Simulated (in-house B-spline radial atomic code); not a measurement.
# Am⁵⁵⁺: excited configurations

Wanted: excitation energies of Am⁵⁵⁺ as differences of total energies (ΔSCF).

Program: in-house B-spline radial atomic code version 1. Level of theory: Dirac-Hartree-Fock, average of configuration, Fermi nucleus, basis-set limit. These are calculated values, not measurements, unless marked.

**1. What is computed**

```
element       : americium (Z = 95)
charge        : +55
electrons     : 40
configuration : [Kr] 4d4
Hamiltonian   : Dirac-Coulomb
nucleus       : Fermi, rms radius 5.905 fm
```

The outer shells:

[Kr] 4d4
```
[Kr] core
4d [↑ ][↑ ][↑ ][↑ ][  ]
```

The boxes draw the filling by Hund's rule, which heavy ions in jj coupling don't follow; these runs average over all states of the configuration.

The run's settings:

```ini
Z = 95
electrons = 40.0
configuration = [Kr] 4d4
hamiltonian = dirac
method = hf
spin_polarised = False
nucleus = fermi
rms_radius = 5.9048
mass_number = 243
atomic_mass = 243.061379889
speed_of_light = 137.035999084
```

The reference is known from an earlier run: -28183.794781 hartree in all. Up to eight levels, counted from the top:

```tsv
orbital	occupation	energy (eV)	<r> (bohr)
3p3/2	4	-7624.15	0.1477
3d3/2	4	-7041.54	0.1273
3d5/2	6	-6825.52	0.1325
4s1/2	2	-4193.41	0.2811
4p1/2	2	-4013.85	0.2764
4p3/2	4	-3659.24	0.3029
4d3/2	1.6	-3405.78	0.2899
4d5/2	2.4	-3335.40	0.2972
```

**2. Run with [Ar] 3d10 4s2 4p5 4d4 5p1**

Settings: those of step 1 with these lines changed.

```diff
@@ -2,3 +2,3 @@
 electrons = 40.0
-configuration = [Kr] 4d4
+configuration = [Ar] 3d10 4s2 4p5 4d4 5p1
 hamiltonian = dirac
```

Main fields of the result record, rounded:

```text
status: converged
iterations: 8
energy [hartree]: {"total": -28126.0548555, "kinetic": 35525.7008571, "nuclear": -68628.4039717, "coulomb": 5341.64300434, "exact_exchange": -364.99474529}
breit [hartree]: {"gaunt": 45.60456, "retardation": -4.692273, "frequency_dependence": -1.177}
qed [hartree]: {"self_energy": 38.99733, "uehling": -10.21719, "wichmann_kroll": 0.5640356}
total_with_corrections [hartree]: -28056.9378732
orbitals [hartree, bohr; first row names the columns]:
  - ["name", "occ", "eps", "<r>"]
  - ["1s1/2", 2.0, -4738.6789, 0.013016]
  - ["2s1/2", 2.0, -993.04172, 0.053731]
  - ["2p1/2", 2.0, -961.73858, 0.043361]
  - ["2p3/2", 4.0, -796.18799, 0.053938]
  - ["3s1/2", 2.0, -335.31153, 0.13844]
  - ["3p1/2", 2.0, -321.35693, 0.12988]
  - ["3p3/2", 4.0, -281.39293, 0.14778]
  - ["3d3/2", 4.0, -260.05593, 0.12717]
  - ["3d5/2", 6.0, -252.10502, 0.13241]
  - ["4s1/2", 2.0, -154.73072, 0.28046]
  - ["4p1/2", 1.6667, -148.35455, 0.27554]
  - ["4p3/2", 3.3333, -135.26214, 0.30188]
  - ["4d3/2", 1.6, -125.89593, 0.28902]
  - ["4d5/2", 2.4, -123.29408, 0.2962]
  - ["5p1/2", 0.33333, -84.759668, 0.48248]
  - ["5p3/2", 0.66667, -79.182676, 0.51788]
sum_r [bohr^k]: {"-1": 722.5981, "1": 6.57267, "2": 1.756847}
energy_minus_base [hartree]: 57.7399251
energy_minus_base_with_corrections [hartree]: 57.6205315
```

Wall time 0.64 s (1 thread, shared host).

energy_minus_base is the energy less that of the reference run.

**3. Run with [Kr] 4d3 8g1**

Settings: those of step 2 with these lines changed.

```diff
@@ -2,3 +2,3 @@
 electrons = 40.0
-configuration = [Ar] 3d10 4s2 4p5 4d4 5p1
+configuration = [Kr] 4d3 8g1
 hamiltonian = dirac
```

Results of the run:

```text
status: converged
iterations: 8
energy [hartree]: {"total": -28085.2897126, "kinetic": 35493.4362362, "nuclear": -68500.1325535, "coulomb": 5288.27449162, "exact_exchange": -366.867886913}
breit [hartree]: {"gaunt": 45.62235, "retardation": -4.690717, "frequency_dependence": -1.182603}
qed [hartree]: {"self_energy": 39.01512, "uehling": -10.21975, "wichmann_kroll": 0.5642072}
total_with_corrections [hartree]: -28016.1435871
orbitals [hartree, bohr; first row names the columns]:
  - ["name", "occ", "eps", "<r>"]
  - ["1s1/2", 2.0, -4740.1284, 0.013016]
  - ["2s1/2", 2.0, -994.63896, 0.05373]
  - ["2p1/2", 2.0, -963.33131, 0.043358]
  - ["2p3/2", 4.0, -797.78739, 0.053932]
  - ["3s1/2", 2.0, -336.7643, 0.13839]
  - ["3p1/2", 2.0, -322.84016, 0.12971]
  - ["3p3/2", 4.0, -282.83694, 0.14755]
  - ["3d3/2", 4.0, -261.50772, 0.12711]
  - ["3d5/2", 6.0, -253.54544, 0.13234]
  - ["4s1/2", 2.0, -156.11694, 0.28022]
  - ["4p1/2", 2.0, -149.50319, 0.27544]
  - ["4p3/2", 4.0, -136.3651, 0.30174]
  - ["4d3/2", 1.2, -127.20604, 0.28852]
  - ["4d5/2", 1.8, -124.59277, 0.29571]
  - ["8g7/2", 0.44444, -25.08128, 1.4925]
  - ["8g9/2", 0.55556, -25.044981, 1.4951]
sum_r [bohr^k]: {"-1": 721.2479, "1": 7.555567, "2": 3.991566}
energy_minus_base [hartree]: 98.5050681
energy_minus_base_with_corrections [hartree]: 98.4148176
```

It took 0.85 s on 1 thread, shared host.

Radial density 4πr²n(r) and radial functions P(r) = rR(r):

```tsv
r (bohr)	4πr²n	4d5/2	8g9/2
0.00146	43.30	0.0001	0.0000
0.00225	69.74	0.0005	0.0000
0.00346	103.2	0.0016	0.0000
0.00532	135.4	0.0052	0.0000
0.00819	150.2	0.0169	0.0000
0.0126	139.4	0.0517	0.0000
0.0194	133.0	0.1479	0.0001
0.0298	167.2	0.3764	0.0005
0.0458	178.6	0.8048	0.0031
0.0705	141.7	1.2889	0.0178
0.108	169.2	1.1498	0.0822
0.167	99.94	-0.3648	0.2907
0.257	60.86	-2.0112	0.5934
0.395	24.11	-1.5173	0.2189
0.608	1.071	-0.2877	-0.6630
0.935	0.4916	-0.0083	0.6984
1.44	0.4889	0.0000	-0.6952
2.21	0.2595	0.0000	-0.5112
3.40	4.045e-05	0.0000	-0.0064
5.23	9.688e-13	0.0000	0.0000
```

Clear maxima of the radial density (full grid of the record): 0.0082, 0.037, 0.11, 0.94, 1.8 bohr.

**4. Configuration [Ar] 3d10 4s2 4p5 4d4 8s1**

Settings: those of step 3 with these lines changed.

```diff
@@ -2,3 +2,3 @@
 electrons = 40.0
-configuration = [Kr] 4d3 8g1
+configuration = [Ar] 3d10 4s2 4p5 4d4 8s1
 hamiltonian = dirac
```

Results of the run:

```text
status: converged
iterations: 8
energy [hartree]: {"total": -28074.9210475, "kinetic": 35470.2158315, "nuclear": -68467.9524679, "coulomb": 5287.13551355, "exact_exchange": -364.319924711}
breit [hartree]: {"gaunt": 45.51807, "retardation": -4.677643, "frequency_dependence": -1.172639}
qed [hartree]: {"self_energy": 39.00286, "uehling": -10.2207, "wichmann_kroll": 0.5641906}
total_with_corrections [hartree]: -28005.8694026
orbitals [hartree, bohr; first row names the columns]:
  - ["name", "occ", "eps", "<r>"]
  - ["1s1/2", 2.0, -4740.3728, 0.013015]
  - ["2s1/2", 2.0, -994.59519, 0.053727]
  - ["2p1/2", 2.0, -963.30908, 0.043358]
  - ["2p3/2", 4.0, -797.72967, 0.053934]
  - ["3s1/2", 2.0, -336.70489, 0.13841]
  - ["3p1/2", 2.0, -322.7517, 0.12985]
  - ["3p3/2", 4.0, -282.76264, 0.14774]
  - ["3d3/2", 4.0, -261.46391, 0.12712]
  - ["3d5/2", 6.0, -253.50512, 0.13236]
  - ["4s1/2", 2.0, -155.92366, 0.28021]
  - ["4p1/2", 1.6667, -149.54066, 0.27532]
  - ["4p3/2", 3.3333, -136.41697, 0.30153]
  - ["4d3/2", 1.6, -127.08485, 0.28857]
  - ["4d5/2", 2.4, -124.47457, 0.29574]
  - ["8s1/2", 1.0, -29.90292, 1.4062]
sum_r [bohr^k]: {"-1": 720.9092, "1": 7.468141, "2": 3.669385}
energy_minus_base [hartree]: 108.873733
energy_minus_base_with_corrections [hartree]: 108.689002
```

It took 1.2 s on 1 thread, shared host.

**5. Run with [Kr] 4d3 7p1**

Settings: those of step 4 with these lines changed.

```diff
@@ -2,3 +2,3 @@
 electrons = 40.0
-configuration = [Ar] 3d10 4s2 4p5 4d4 8s1
+configuration = [Kr] 4d3 7p1
 hamiltonian = dirac
```

Results of the run:

```text
status: converged
iterations: 8
energy [hartree]: {"total": -28098.3519309, "kinetic": 35509.3045135, "nuclear": -68540.4769058, "coulomb": 5299.83526182, "exact_exchange": -367.014800444}
breit [hartree]: {"gaunt": 45.65546, "retardation": -4.696266, "frequency_dependence": -1.183978}
qed [hartree]: {"self_energy": 39.0188, "uehling": -10.22006, "wichmann_kroll": 0.5642312}
total_with_corrections [hartree]: -28029.1762264
orbitals [hartree, bohr; first row names the columns]:
  - ["name", "occ", "eps", "<r>"]
  - ["1s1/2", 2.0, -4739.722, 0.013016]
  - ["2s1/2", 2.0, -994.29261, 0.053731]
  - ["2p1/2", 2.0, -962.97485, 0.043359]
  - ["2p3/2", 4.0, -797.44336, 0.053934]
  - ["3s1/2", 2.0, -336.48065, 0.1384]
  - ["3p1/2", 2.0, -322.55322, 0.12972]
  - ["3p3/2", 4.0, -282.55863, 0.14756]
  - ["3d3/2", 4.0, -261.21657, 0.12712]
  - ["3d5/2", 6.0, -253.25722, 0.13236]
  - ["4s1/2", 2.0, -155.87347, 0.28024]
  - ["4p1/2", 2.0, -149.25971, 0.27546]
  - ["4p3/2", 4.0, -136.12493, 0.30177]
  - ["4d3/2", 1.2, -126.95981, 0.28856]
  - ["4d5/2", 1.8, -124.34769, 0.29576]
  - ["7p1/2", 0.33333, -39.307823, 1.0536]
  - ["7p3/2", 0.66667, -37.531457, 1.1043]
sum_r [bohr^k]: {"-1": 721.6726, "1": 7.149579, "2": 2.787424}
energy_minus_base [hartree]: 85.4428498
energy_minus_base_with_corrections [hartree]: 85.3821783
```

It took 0.62 s on 1 thread, shared host.

**6. [Ar] 3d9 4s2 4p6 4d4 6p1**

Settings: those of step 5 with these lines changed.

```diff
@@ -2,3 +2,3 @@
 electrons = 40.0
-configuration = [Kr] 4d3 7p1
+configuration = [Ar] 3d9 4s2 4p6 4d4 6p1
 hamiltonian = dirac
```

Results of the run:

```text
status: converged
iterations: 8
energy [hartree]: {"total": -27983.8379906, "kinetic": 35399.09098, "nuclear": -68248.2030526, "coulomb": 5223.97218635, "exact_exchange": -358.698104406}
breit [hartree]: {"gaunt": 45.41563, "retardation": -4.673348, "frequency_dependence": -1.185009}
qed [hartree]: {"self_energy": 39.03679, "uehling": -10.22449, "wichmann_kroll": 0.5644807}
total_with_corrections [hartree]: -27914.8664133
orbitals [hartree, bohr; first row names the columns]:
  - ["name", "occ", "eps", "<r>"]
  - ["1s1/2", 2.0, -4742.8918, 0.013016]
  - ["2s1/2", 2.0, -997.38394, 0.053715]
  - ["2p1/2", 2.0, -966.10715, 0.043345]
  - ["2p3/2", 4.0, -800.5034, 0.053905]
  - ["3s1/2", 2.0, -338.23467, 0.13807]
  - ["3p1/2", 2.0, -324.37683, 0.12936]
  - ["3p3/2", 4.0, -284.13037, 0.1471]
  - ["3d3/2", 3.6, -263.35202, 0.12653]
  - ["3d5/2", 5.4, -255.32256, 0.13172]
  - ["4s1/2", 2.0, -156.3504, 0.27918]
  - ["4p1/2", 2.0, -149.80809, 0.27426]
  - ["4p3/2", 4.0, -136.53789, 0.30047]
  - ["4d3/2", 1.6, -127.34595, 0.28711]
  - ["4d5/2", 2.4, -124.69804, 0.29432]
  - ["6p1/2", 0.33333, -55.723401, 0.73982]
  - ["6p3/2", 0.66667, -52.73877, 0.78264]
sum_r [bohr^k]: {"-1": 718.5961, "1": 6.968709, "2": 2.192212}
energy_minus_base [hartree]: 199.95679
energy_minus_base_with_corrections [hartree]: 199.691991
```

Wall time 0.64 s (1 thread, shared host).

**7. All configurations in order**

| net move | configuration | energy above the reference (eV) | with Breit, QED, recoil (eV) | largest <r> (bohr) |
| --- | --- | --- | --- | --- |
| 4p → 5p | [Ar] 3d10 4s2 4p5 4d4 5p1 | 1571.18 | 1567.93 | 0.518 |
| 4d → 7p | [Kr] 4d3 7p1 | 2325.02 | 2323.37 | 1.10 |
| 4d → 8g | [Kr] 4d3 8g1 | 2680.46 | 2678.00 | 1.50 |
| 4p → 8s | [Ar] 3d10 4s2 4p5 4d4 8s1 | 2962.61 | 2957.58 | 1.41 |
| 3d → 6p | [Ar] 3d9 4s2 4p6 4d4 6p1 | 5441.10 | 5433.90 | 0.783 |

Quantum defects of the promoted electron, δ = n − ζ/√(−2ε) with ζ = 56 and ε its orbital energy in hartree:

| promotion | δ |
| --- | --- |
| 4p → 5p | 0.601 |
| 4d → 7p | 0.587 |
| 4d → 8g | 0.090 |
| 4p → 8s | 0.759 |
| 3d → 6p | 0.598 |

**Reading.** The energies run from 1571.18 eV (4p → 5p) to 5441.10 eV (3d → 6p). Koopmans' estimate of the ionisation threshold is 3335.40 eV; 1 configuration exceeds it by over 2 % and could autoionise. Of those tabulated, the defect is largest for 8s (0.76) and least for 8g (0.09). Two partly filled shells share a symmetry and can mix in the average, which may lower the energy, for: 4p → 5p; 3d → 6p. These are averages over configurations, without correlation, not spectroscopic levels.
